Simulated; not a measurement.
# ZrS: a line through an energy map, part 2 of 2

How does the energy of ZrS (Fm-3m, No. 225; 2 atoms in the cell) vary with equal normal strain along x, y and z, at amplitude of mode 6 (240 cm⁻¹) = −0.108 Å?

DFT PBE, scalar-relativistic, plane waves, PAW. The steps go on from the part before.

## (7) Point (−0.108 Å, 0.83 %)

The COD entry's cell or inner coordinates are ideal or old and differ from later refinements, so a difference from it is no clean test against experiment.

Input file input.yaml:

```yaml
crystal:
  lattice:
    - [0.0, 2.6359584594, 2.6359584594]
    - [2.6359584594, 0.0, 2.6359584594]
    - [2.6359584594, 2.6359584594, 0.0]
  atoms:
    - { symbol: Zr, position: [0.0072594569, 0.0072594569, -0.0072594569] }
    - { symbol: S, position: [0.4793440599, 0.4793440599, 0.5206559401] }
basis:
  ecutwfc: 420
kpoints:
  mp_grid: { grid: [14, 14, 14] }
hamiltonian:
  xc: pbe
scf:
  occupations: { method: gaussian, width: 0.15 }
output:
  forces: true
  stress: true
  eigenvalues: true
  write_density: true
  write_potential: true
  elf: true
  volumetric_format: npy
```

Run with:

```console
$ dft run input.yaml --threads 1 --pin off --max-ram 2048MiB --backend cpu --events-out ev --progress --plain --runs-dir out
```

Standard output:

```text
Warning: RAYON_NUM_THREADS=1 ignored (pool sized by the plan → 1); use --threads N
Engine: dft, x86_64-unknown-linux-gnu
Pseudopotentials: kind: paw
Pseudopotential: Zr, paw, valence charge 12, recommended cutoff 420 eV (normal), Zr.paw
Pseudopotential: S, paw, valence charge 6, recommended cutoff 420 eV (normal), S.paw
Functional definition: PBE
  parameter kappa = 0.804
  parameter beta = 0.06672455060314922
  exchange = pbe_x(kappa = kappa, mu = beta*pi^2/3)
  correlation = pbe_c(beta = beta)
Crystal: 2 atoms, lattice volume = 36.631 Å³
Basis set: ecut = 420 eV, 725 PW (Γ), exchange–correlation on 50×50×50 points (8 copies of the dense FFT grid, shifted against one another)
Bands: 13, of which v1, the nominal top of the filled ones, is band 9 counted from 1 (8 counted from 0)
Symmetry: 8 space group operations
Space group: I4mm (ITA 107), of the structure as read, at distance tolerance 3.3e-5 Å
k-points: 244 of 2744 (time reversal used)
Non-local potential: Zr, projectors of the file, l = 0: 3, l = 1: 2, l = 2: 2, l = 3: 2
Non-local potential: S, projectors of the file, l = 0: 2, l = 1: 2, l = 2: 2
PAW form: soft (Blöchl's): semilocal exchange-correlation on the pseudo side does not see the compensation charge
PAW one-centre angular grid: Zr, 590 points (default); XC on 64 Gauss nodes
PAW one-centre angular grid: S, 110 points (default); XC on 64 Gauss nodes
Initial density: superposition of atomic densities (neutral atoms: chi_scale 0, normalization atom), corrected by the library's trained network
Initial wavefunctions: pseudopotential atomic-orbital guess
Functional: x = pbe(κ = 0.804, μ = 0.2195149727645171), c = pbe(β = 0.06672455060314922)
SCF iter   1: F=—  HF=-5088.631987 eV  |F-HF|=—  |Δ(HF+E_count)|=         —  Δρ=2.01e-3  dr2=8.72e-4  ethr=1.77e-3  ⟨swp⟩=5.5  Hψ=39554  notcnv=0
automatic band count: the SCF goes on with 17 bands, as 13 were too few: the levels above may hold too much charge
preconditioner: auto → Kerker (q_TF=auto, 2.424 Å⁻¹)  [metal: Δε(μ)=0.016 eV  Ē_g=11.366 eV  σ=0.150 eV  W_gap=0.06  n_scr=14 (ndim 8)  ℏωp=19.4 eV  f_vac=0.000  D(μ)=1.56/eV (n_scr^D=14)]
SCF iter   2: F=—  HF=-5088.630002 eV  |F-HF|=—  |Δ(HF+E_count)|=   1.99e-3  Δρ=1.22e-3  dr2=4.89e-4  ethr=4.85e-6  ⟨swp⟩=2.2  Hψ=7565  notcnv=0
SCF iter   3: F=—  HF=-5088.630054 eV  |F-HF|=—  |Δ(HF+E_count)|=   5.18e-5  Δρ=4.53e-4  dr2=6.72e-5  ethr=2.72e-6  ⟨swp⟩=2.8  Hψ=5421  notcnv=0
SCF iter   4: F=—  HF=-5088.630033 eV  |F-HF|=—  |Δ(HF+E_count)|=   2.12e-5  Δρ=8.63e-5  dr2=2.40e-6  ethr=3.73e-7  ⟨swp⟩=2.5  Hψ=4626  notcnv=0
iter 5 did not close the SCF: its close was put off for the readings that it lacked (scf_convergence_deferred on its scf_iter line)
SCF iter   5: F=-5088.630033 eV  HF=-5088.630033 eV  |F-HF|=5.10e-8  |Δ(HF+E_count)|=   3.65e-7  Δρ=1.78e-5  dr2=7.22e-8  ethr=1.34e-8  ⟨swp⟩=1.6  Hψ=4478  notcnv=0
SCF iter   6: F=-5088.630033 eV  HF=-5088.630033 eV  |F-HF|=1.91e-9  |Δ(HF+E_count)|=   5.69e-8  Δρ=2.82e-6  dr2=2.00e-9  ethr=4.01e-10  ⟨swp⟩=8.4  Hψ=24624  notcnv=0
SCF 1 converged in 6 iterations: F = -5088.630033 eV  dr2 = 2.00e-9
SCF converged after 6 iterations
Free energy (F): -5088.630033 eV
Harris-Foulkes:  -5088.630033 eV  (|F-HF|=1.91e-9)
Internal energy: -5088.612385 eV  (E = F + TS)
E sigma→0 (E₀):  -5088.621209 eV
Entropy (-TS):   -0.017648 eV (-8.824 meV/atom)
Fermi energy:    14.387498 eV
--- Per-component energies (eV) ---
  E_band       = -76.040917
  E_kinetic    = 444.063751
  E_local      = -709.056975  (includes V_loc(G=0)·N_el)
  E_nonlocal   = 107.807016
  E_hartree    = 223.787430
  E_xc         = -260.721417
  E_vxc        = -281.152462  (∫ρ·V_xc dr)
  E_paw        = -3554.409202  (= ΣΔE_a)
  E_vpaw       = -85.277164  (= ΣTr[D̂ρ^β])
  E_aug_tail   = 0.000027  (compensation charges beyond the density's cutoff)
  E_ewald      = -1340.083015
  E_smearing   = -0.017648  (= −TS)
  E_closure    = -0.000000  (closes the sum)
  Σ components = -5088.630033   (vs F -5088.630033, Δ=0.00e0)
--- Forces (eV/Å), atoms counted from 1 ---
  atom   1  Zr     0.00000000     0.00000000    -0.73658394
  atom   2  S     -0.00000000    -0.00000000     0.73658430
  max |Σ_I F_I| component: 3.63e-7 eV/Å
--- Stress (GPa, compression-positive) ---
       -3.412479       0.000000       0.000000
        0.000000      -3.412479      -0.000000
        0.000000       0.000000       1.167047
  P = ⅓ Tr σ = -1.8860 GPa (-18.860 kbar)
--- Band table (eV; the first three rows and the last of 244) ---
  k-point 0: bands = ["-35.6078", "-13.5927", "-13.5743", "-13.5743", "-1.3937", "10.6562", "10.7029", "10.7029", "13.1156", "13.2745", "13.2745", "13.7703", "14.0512", "16.1320", "21.4762", "26.3565", "26.3565"]
  k-point 1: bands = ["-35.6066", "-13.6030", "-13.5823", "-13.5757", "-1.3313", "10.2239", "10.4938", "10.6082", "13.1557", "13.2854", "13.3507", "14.1639", "14.4084", "16.4361", "21.6840", "25.8954", "26.1089"]
  k-point 2: bands = ["-35.6032", "-13.6463", "-13.5900", "-13.5799", "-1.1524", "9.4709", "10.0314", "10.1320", "13.3614", "13.4821", "13.5653", "15.0063", "15.1944", "17.2010", "22.1713", "24.9897", "25.3683"]
  k-point 243: bands = ["-35.5757", "-13.8531", "-13.6769", "-13.6769", "-0.5551", "8.2020", "9.9277", "9.9277", "11.0523", "14.9458", "16.6864", "16.6864", "16.9268", "17.5888", "23.0120", "25.2441", "25.9501"]
```

It took 17 s on 1 thread of AMD EPYC 7R43 (Zen 3), shared host; peak memory 0.49 GiB.

The maps below are laid out on this run's own conventional cell (a, b, c = 3.728, 3.728, 5.272 Å).

Density in a lattice plane of the grid's cell (edges 3.73 and 5.27 Å, at 0.000 of the third edge), which holds Zr and S.

Ten even steps from ' ' (0.07 e/Å³) to '@' (3.92 e/Å³):
```
%%@@%%++..              ..++%%@@
@@%%**--                  --**%%
==--::..                  ..::--
....                          ..
..                              
......                      ....
::::::..                  ..::::
::::::::..              ..::::::
  ..::::..              ..::::..
  ..::::..              ..::::..
..::::::..              ..::::::
::::::..                  ..::::
......                      ....
                                
                                
                                
--::..                      ..::
%%##++::                  ::++##
@@@@%%==..              ..==%%@@
**@@@@++..              ..++@@@@
```
Columns run along the first of these edges and rows up along the second, over one cell in 16 and 20 even steps from the bottom left corner. Atoms in the plane (fractional): Zr at (0.00, 0.99), S at (0.00, 0.52).

ELF in the same plane.

Ten even steps from ' ' (0.00) to '@' (0.84):
```
--++@@@@++....::::::..::++@@@@++
%%%%@@##--......::......--##@@%%
%%##**--..................--**##
----::......................::::
======----::..........::----====
@@@@%%##**==::......::==**##%%@@
@@@@@@@@%%++--::..::--++%%@@@@@@
++**%%@@@@##==::..::==##@@@@%%**
  ::**@@@@##++::::::++##@@@@**::
  ..**@@@@%%++--::--++%%@@@@**..
--++%%@@@@##++::::::++##@@@@%%++
%%@@@@@@%%**==::::::==**%%@@@@@@
@@@@@@%%**==--::..::--==##%%@@@@
******++==--::......::--==++****
::::::::::..............::::::::
::::..........................::
####++--..................--++##
@@@@@@**--..............--**@@@@
==##@@%%++......::......++%%@@##
  --%%@@**::....::....::**@@%%--
```
Columns run along the first of these edges and rows up along the second, over one cell in 16 and 20 even steps from the bottom left corner. Atoms in the plane (fractional): Zr at (0.00, 0.99), S at (0.00, 0.52).

Both are smooth fields of the valence electrons: close to the nuclei they are not physical.

Maxima of ELF outside the ion cores: 0.85 in the shell around S, 0.8 Å from S.

Energy on the map's scale: 60 meV.

## (8) The run at (−0.108 Å, 1.67 %)

Input file input.yaml:

```yaml
crystal:
  lattice:
    - [0.0, 2.6579182443, 2.6579182443]
    - [2.6579182443, 0.0, 2.6579182443]
    - [2.6579182443, 2.6579182443, 0.0]
  atoms:
    - { symbol: Zr, position: [0.0072594569, 0.0072594569, -0.0072594569] }
    - { symbol: S, position: [0.4793440599, 0.4793440599, 0.5206559401] }
basis:
  ecutwfc: 420
kpoints:
  mp_grid: { grid: [14, 14, 14] }
hamiltonian:
  xc: pbe
scf:
  occupations: { method: gaussian, width: 0.15 }
output:
  forces: true
  stress: true
  eigenvalues: true
```

Run with:

```console
$ dft run input.yaml --threads 1 --pin off --max-ram 2048MiB --backend cpu --events-out ev --progress --plain --runs-dir out
```

Standard output (excerpt; [...] marks lines left out):

```text
Warning: RAYON_NUM_THREADS=1 ignored (pool sized by the plan → 1); use --threads N
[...]
[... 4 set-up lines as earlier in the session ...]
[...]
Crystal: 2 atoms, lattice volume = 37.554 Å³
Basis set: ecut = 420 eV, 725 PW (Γ), exchange–correlation on 54×54×54 points (8 copies of the dense FFT grid, shifted against one another)
Bands: 13, of which v1, the nominal top of the filled ones, is band 9 counted from 1 (8 counted from 0)
[... 2 set-up lines as earlier in the session ...]
k-points: 244 of 2744 (time reversal used)
[...]
SCF iter   1: F=—  HF=-5088.612470 eV  |F-HF|=—  |Δ(HF+E_count)|=         —  Δρ=2.05e-3  dr2=8.59e-4  ethr=1.77e-3  ⟨swp⟩=5.4  Hψ=39139  notcnv=0
[...]
SCF iter   6: F=-5088.610666 eV  HF=-5088.610666 eV  |F-HF|=6.45e-10  |Δ(HF+E_count)|=   5.64e-8  Δρ=4.29e-6  dr2=7.34e-9  ethr=5.56e-10  ⟨swp⟩=6.9  Hψ=17057  notcnv=0
[...]
SCF converged after 6 iterations
Free energy (F): -5088.610666 eV
[...]
E sigma→0 (E₀):  -5088.601586 eV
Entropy (-TS):   -0.018161 eV (-9.080 meV/atom)
Fermi energy:    13.990865 eV
[...]
--- Forces (eV/Å), atoms counted from 1 ---
  atom   1  Zr     0.00000000     0.00000000    -0.63647789
  atom   2  S     -0.00000000     0.00000000     0.63648369
[...]
--- Stress (GPa, compression-positive) ---
       -6.170515       0.000000       0.000000
        0.000000      -6.170515       0.000000
        0.000000       0.000000      -1.964830
  P = ⅓ Tr σ = -4.7686 GPa (-47.686 kbar)
--- Band table (eV; the first three rows and the last of 244) ---
  k-point 0: bands = ["-36.0609", "-14.0414", "-14.0253", "-14.0253", "-1.6768", "10.2750", "10.3250", "10.3250", "12.7687", "12.9189", "12.9189", "13.4005", "13.6724", "15.5396", "21.0721", "25.7449", "25.7449"]
[...]
```

It took 12 s on 1 thread of AMD EPYC 7R43 (Zen 3), shared host; peak memory 0.52 GiB.

That is 79 meV from the zero.

## (9) The run at (−0.108 Å, 2.50 %)

input.yaml: that of step 8 with these lines changed.

```diff
@@ -2,5 +2,5 @@
   lattice:
-    - [0.0, 2.6579182443, 2.6579182443]
-    - [2.6579182443, 0.0, 2.6579182443]
-    - [2.6579182443, 2.6579182443, 0.0]
+    - [0.0, 2.6796166031, 2.6796166031]
+    - [2.6796166031, 0.0, 2.6796166031]
+    - [2.6796166031, 2.6796166031, 0.0]
   atoms:
```

Run with:

```console
$ dft run input.yaml --threads 1 --pin off --max-ram 2048MiB --backend cpu --events-out ev --progress --plain --runs-dir out
```

Standard output (excerpt; [...] marks lines left out):

```text
[...]
SCF converged after 6 iterations
Free energy (F): -5088.575625 eV
[...]
E sigma→0 (E₀):  -5088.566280 eV
Entropy (-TS):   -0.018689 eV (-9.344 meV/atom)
Fermi energy:    13.608820 eV
[...]
--- Forces (eV/Å), atoms counted from 1 ---
  atom   1  Zr     0.00000000     0.00000000    -0.54394741
  atom   2  S     -0.00000000    -0.00000000     0.54394747
[...]
--- Stress (GPa, compression-positive) ---
       -8.568402       0.000000       0.000000
        0.000000      -8.568402       0.000000
        0.000000       0.000000      -4.707964
  P = ⅓ Tr σ = -7.2816 GPa (-72.816 kbar)
--- Band table (eV; the first three rows and the last of 244) ---
  k-point 0: bands = ["-36.4972", "-14.4734", "-14.4594", "-14.4594", "-1.9472", "9.9105", "9.9632", "9.9632", "12.4340", "12.5763", "12.5763", "13.0441", "13.3075", "14.9736", "20.6826", "25.1586", "25.1586"]
[...]
```

Run time: 12 s. Hardware: 1 thread of AMD EPYC 7R43 (Zen 3), shared host; peak memory 0.52 GiB.

On the map this point reads 114 meV.

## (10) What came out

The summary covers parts 1 to 2.

| equal normal strain along x, y and z (%) | step | energy (meV) | slope (meV per %) | pressure (GPa) | largest force on an atom (eV/Å) |
| --- | --- | --- | --- | --- | --- |
| −2.50 | – | 174 | −87 | 13.6 | 1.20 |
| −1.67 | 3 | 113 | −59 | 9.1 | 1.07 |
| −0.83 | 4 | 75 | −33 | 5.0 | 0.95 |
| 0.00 | 5 | 58 | −9 | 1.3 | 0.84 |
| 0.83 | 7 | 60 | 13 | −1.9 | 0.74 |
| 1.67 | 8 | 79 | 33 | −4.8 | 0.64 |
| 2.50 | 9 | 114 | 51 | −7.3 | 0.54 |

Energies count from the relaxed high-symmetry cell. Rows without a step come from runs not printed here or follow by symmetry. Slopes come from the forces (and the stress, where the cell changes), not from differences of energies.

| run | outcome |
| --- | --- |
| step 6, run with xc_grid 4 (against step 5) | 0.0 meV/atom |

**Reading.** The lowest point of the line is at 0.00 %, 58 meV from the zero. Energies and slopes round the minimum, fitted together, put the minimum at 0.332 %, with a curvature of about 26 meV per %². The highest point computed, at −2.50 %, lies 115 meV above the lowest. This is one cut through a surface in two coordinates; the map's lowest point lies off it. With the other coordinates free, the energies away from the reference would be the same or lower.
